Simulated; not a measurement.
# YS: stress in a strained cell

Aim: deform YS (equal xx and yy strain of +2 %) and compute stress, forces and field gradients with LAPW, PAW and all-electron datasets made for the crystal.

Computed with an electronic-structure code (DFT LDA, scalar-relativistic, unless a step's input says otherwise).

### 1 The system as given

Symmetry: Fm-3m, No. 225, cubic system. Conventional cell: a = 5.487 Å, b = 5.487 Å, c = 5.487 Å, α = 90.00°, β = 90.00°, γ = 90.00°. Y (site symmetry m-3m) has 6 S at 2.74 Å as nearest neighbours. S (site symmetry m-3m) has 6 Y at 2.74 Å as nearest neighbours.

As a file:

```cif
data_structure
_symmetry_space_group_name_H-M 'Fm-3m'
_symmetry_Int_Tables_number 225
_cell_length_a 5.4873
_cell_length_b 5.4873
_cell_length_c 5.4873
_cell_angle_alpha 90.000
_cell_angle_beta 90.000
_cell_angle_gamma 90.000
_cell_volume 165.23
loop_
_atom_site_label
_atom_site_type_symbol
_atom_site_symmetry_multiplicity
_atom_site_Wyckoff_symbol
_atom_site_fract_x
_atom_site_fract_y
_atom_site_fract_z
_atom_site_occupancy
Y1 Y 4 b 0.50000 0.00000 0.00000 1
S1 S 4 a 0.00000 0.00000 0.00000 1
```

The file gives the conventional cell by its symmetry; the runs use the cell typed in the input.

Atoms are numbered in the order of the input: Y1, S2.

### 2 The deformed structure

Space group Fm-3m before, I4/mmm after.

### 3 LAPW, all electrons

File input.yaml:

```yaml
crystal:
  lattice:
    - [0.0, 2.798523, 2.74365]
    - [2.798523, 0.0, 2.74365]
    - [2.798523, 2.798523, 0.0]
  atoms:
    - { symbol: "Y", position: [0.5, 0.5, 0.5] }
    - { symbol: S, position: [0.0, 0.0, 0.0] }
kpoints:
  mp_grid: { grid: [8, 8, 8] }
  band_path:
    path:
      - [0.0, 0.0, 0.0]
      - [0.0, 0.5, 0.5]
      - [0.25, 0.75, 0.5]
      - [0.0, 0.5, 0.0]
      - [0.0, 0.0, 0.0]
      - [0.5, 0.5, 0.0]
      - [0.38005, 0.61995, 0.0]
      - [-0.38005, 0.38005, 0.0]
      - [0.0, 0.0, 0.0]
    npoints: 5
scf:
  occupations: { method: fermi_dirac, width: 0.01 }
hamiltonian:
  xc: lda
  pseudopotentials: { kind: all_electron, lapw: { basis_error: 0.00025 } }
output:
  forces: true
  stress: true
  eigenvalues: true
```

Launch:

```bash
> dft run input.yaml --threads 1 --pin off --max-ram 3072MiB --backend cpu --events-out ev --progress --plain --runs-dir out
```

Standard output, shortened:

```text
LAPW: plane waves up to 7.619 Å⁻¹, error target 2.5e-4 eV per atom; small_component_spin mean_spin; S in spheres of 1.263 Å, 14 of its electrons in bands, Dirac shells []; Y in spheres of 1.480 Å, 29 of its electrons in bands, Dirac shells []
[...]
Pseudopotentials: kind: all_electron
Pseudopotential: Y, LAPW, valence charge 29, Koelling and Harmon's equation, gaussian nucleus
Pseudopotential: S, LAPW, valence charge 14, Koelling and Harmon's equation, gaussian nucleus
Functional definition: SPW92
[...]
Crystal: 2 atoms, lattice volume = 42.975 Å³
Basis set: ecut = 221.18602043651472 eV, 331 PW (Γ), exchange–correlation at level 2
Bands: 26, of which v1, the nominal top of the filled ones, is band 22 counted from 1 (21 counted from 0)
Symmetry: 16 space group operations
Space group: I4/mmm (ITA 139), of the structure as read, at distance tolerance 3.5e-5 Å
k-points: 59 of 512
[...]
SCF iter   1: F=—  HF=-102851.115041 eV  |F-HF|=—  |Δ(HF+E_count)|=         —  Δρ=2.72e-2  dr2=6.35e-1  ethr=1.48e-3  ⟨swp⟩=2.0  Hψ=9712  notcnv=0
[...]
the basis was enlarged: its passes take 150.6 KiB over the memory plan, 1 of 1 planned eigensolver slots
[...]
SCF iter   6: F=-102850.891271 eV  HF=-102850.891271 eV  |F-HF|=2.55e-8  |Δ(HF+E_count)|=   1.37e-7  Δρ=9.57e-6  dr2=2.00e-8  ethr=2.03e-9  ⟨swp⟩=2.0  Hψ=4701  notcnv=0
[...]
NSCF: frozen V_eff on 41 k-points
SCF converged after 6 iterations
Free energy (F): -102850.891271 eV
[...]
E sigma→0 (E₀):  -102850.890900 eV
Entropy (-TS):   -0.000742 eV (-0.371 meV/atom)
Fermi energy:    13.154134 eV
[...]
--- Forces (eV/Å), atoms counted from 1 ---
  atom   1  Y      0.00000000     0.00000000     0.00000000
  atom   2  S     -0.00000000     0.00000000     0.00000000
[...]
--- Stress (GPa, compression-positive) ---
       -8.363019       0.000000       0.000000
        0.000000      -8.363019       0.000000
        0.000000       0.000000      -4.509784
  P = ⅓ Tr σ = -7.0786 GPa (-70.786 kbar)
--- Band table (eV; the first three rows and the last of 59) ---
[...]
```

It took 17 s on 1 thread of Intel Xeon Platinum 8488C (Sapphire Rapids), shared host; peak memory 0.39 GiB.

Read from it: pressure -7.08 GPa; no gap.

### 4 Frozen-core PAW

File input.yaml:

```yaml
crystal:
  lattice:
    - [0.0, 2.798523, 2.74365]
    - [2.798523, 0.0, 2.74365]
    - [2.798523, 2.798523, 0.0]
  atoms:
    - { symbol: "Y", position: [0.5, 0.5, 0.5] }
    - { symbol: S, position: [0.0, 0.0, 0.0] }
kpoints:
  mp_grid: { grid: [8, 8, 8] }
scf:
  occupations: { method: fermi_dirac, width: 0.01 }
hamiltonian:
  xc: lda
  pseudopotentials: { kind: paw }
output:
  forces: true
  stress: true
  eigenvalues: true
  efg: { contact_densities: true }
```

Launch:

```bash
> dft run input.yaml --threads 1 --pin off --max-ram 3072MiB --backend cpu --events-out ev --progress --plain --runs-dir out
```

Standard output, shortened:

```text
Y: output.efg is read without spin–orbit coupling, which moves field gradients at and beside such atoms by some per cent and up to a factor of two; PAW files take it under magnetization.noncollinear and magnetization.spin_orbit
[...]
Pseudopotentials: kind: paw
Pseudopotential: Y, paw, valence charge 11, recommended cutoff 420 eV (normal)
Pseudopotential: S, paw, valence charge 6, recommended cutoff 420 eV (normal)
[... 1 set-up line as earlier in the session ...]
[...]
Crystal: 2 atoms, lattice volume = 42.975 Å³
Basis set: ecut = 420 eV, 869 PW (Γ)
Bands: 13, of which v1, the nominal top of the filled ones, is band 9 counted from 1 (8 counted from 0)
[... 2 set-up lines as earlier in the session ...]
k-points: 59 of 512
[...]
--- Forces (eV/Å), atoms counted from 1 ---
  atom   1  Y      0.00000000     0.00000000    -0.00000000
  atom   2  S      0.00000000     0.00000000     0.00000000
[...]
--- Stress (GPa, compression-positive) ---
       -8.375129       0.000000       0.000000
        0.000000      -8.375129       0.000000
        0.000000       0.000000      -4.525363
  P = ⅓ Tr σ = -7.0919 GPa (-70.919 kbar)
--- PAW observables at the nuclei: V_zz in 10²¹ V/m², potentials from the cell's mean, atoms counted from 1 ---
  atom   1  Y  V_zz =    -2.133447   η = 0.0000   by run symmetry: allowed
            electrostatic potential = -5716.393446 V   contact ρ = 441917.335910 e/Å³
  atom   2  S  V_zz =    -0.842529   η = 0.0000   by run symmetry: allowed
            electrostatic potential = -1636.967241 V   contact ρ = 19600.590243 e/Å³
--- Band table (eV; the first three rows and the last of 59) ---
  k-point 0: bands = ["-31.7038", "-11.6800", "-11.6799", "-11.6799", "-3.2495", "8.2650", "8.2650", "8.3127", "11.4039", "11.4039", "11.5808", "12.2026", "12.2093"]
[...]
```

Wall time 2.5 s (1 thread of Intel Xeon Platinum 8488C (Sapphire Rapids), shared host); peak memory 0.39 GiB.

In short: pressure -7.09 GPa; no gap; Vzz Y1 -2.13 (η = 0.00), S2 -0.84 (η = 0.00) (10²¹ V/m²).

### 5 Datasets made for this crystal

Changes to input.yaml since step 4:

```diff
@@ -14,3 +14,3 @@
   xc: lda
-  pseudopotentials: { kind: paw }
+  pseudopotentials: { kind: all_electron, datasets: crystal }
 output:
```

Launch:

```bash
> dft run input.yaml --threads 1 --pin off --max-ram 3072MiB --backend cpu --events-out ev --progress --plain --runs-dir out
```

Standard output, shortened:

```text
[...]
band count auto-derived: 15 (N_el = 17.0; filled up to band 9; 13 by the electrons, moments and atoms)
Y: output.efg is read without spin–orbit coupling, which moves field gradients at and beside such atoms by some per cent and up to a factor of two; PAW files take it under magnetization.noncollinear and magnetization.spin_orbit
[...]
[... 1 set-up line as earlier in the session ...]
Pseudopotential: Y, paw, valence charge 11, recommended cutoff 240 eV (normal), Koelling and Harmon's equation, gaussian nucleus
Pseudopotential: S, paw, valence charge 6, recommended cutoff 240 eV (normal), Koelling and Harmon's equation, gaussian nucleus
[... 1 set-up line as earlier in the session ...]
[...]
Crystal: 2 atoms, lattice volume = 42.975 Å³
Basis set: ecut = 240 eV, 339 PW (Γ)
Bands: 15, of which v1, the nominal top of the filled ones, is band 9 counted from 1 (8 counted from 0)
[... 1 set-up line as earlier in the session ...]
[...]
--- Forces (eV/Å), atoms counted from 1 ---
  atom   1  Y      0.00000000     0.00000000     0.00000000
  atom   2  S     -0.00000000     0.00000000    -0.00000000
[...]
--- Stress (GPa, compression-positive) ---
       -8.362086       0.000000       0.000000
        0.000000      -8.362086       0.000000
        0.000000       0.000000      -4.509706
  P = ⅓ Tr σ = -7.0780 GPa (-70.780 kbar)
--- PAW observables at the nuclei: V_zz in 10²¹ V/m², potentials from the cell's mean, atoms counted from 1 ---
  atom   1  Y  V_zz =    -2.117484   η = 0.0000   by run symmetry: allowed
            electrostatic potential = -5712.274287 V   contact ρ = 441977.448719 e/Å³
  atom   2  S  V_zz =    -0.841641   η = 0.0000   by run symmetry: allowed
            electrostatic potential = -1633.678718 V   contact ρ = 19618.367886 e/Å³
--- Band table (eV; the first three rows and the last of 59) ---
  k-point 0: bands = ["-30.1883", "-10.1622", "-10.1619", "-10.1619", "-1.7341", "9.7793", "9.7793", "9.8269", "12.9187", "12.9187", "13.0957", "13.7174", "13.7242"]
[...]
```

Run time: 6.7 s. Hardware: 1 thread of Intel Xeon Platinum 8488C (Sapphire Rapids), shared host; peak memory 0.45 GiB.

Read from it: pressure -7.08 GPa; no gap; Vzz Y1 -2.12 (η = 0.00), S2 -0.84 (η = 0.00) (10²¹ V/m²).

### 6 Side by side

Stress (GPa, compression positive):

| method | xx | yy | zz | yz | xz | xy |
| --- | --- | --- | --- | --- | --- | --- |
| LAPW | -8.36 | -8.36 | -4.51 | 0.00 | 0.00 | 0.00 |
| PAW | -8.38 | -8.38 | -4.53 | 0.00 | 0.00 | 0.00 |
| crystal datasets | -8.36 | -8.36 | -4.51 | 0.00 | 0.00 | 0.00 |

| method | pressure (GPa) | Vzz Y1 (10²¹ V/m²) | Vzz S2 (10²¹ V/m²) | SCF cycles, all passes |
| --- | --- | --- | --- | --- |
| LAPW | -7.08 | – | – | 6 |
| PAW | -7.09 | -2.13 | -0.84 | 6 |
| crystal datasets | -7.08 | -2.12 | -0.84 | 7 |

### 7 Summary of results

| quantity | value |
| --- | --- |
| pressure | LAPW -7.08, PAW -7.09, crystal datasets -7.08 GPa |
| largest shear or deviatoric stress (LAPW) | 2.57 GPa |

In words: The largest part of the stress beyond the pressure is 2.57 GPa in size, in the zz component; the atoms are carried along and not relaxed. No run of the undeformed cell stands beside it, so the pressure holds what the given cell had before the change. PAW: stress within 0.02 GPa of LAPW. Crystal datasets: stress within 0.01 GPa of LAPW.
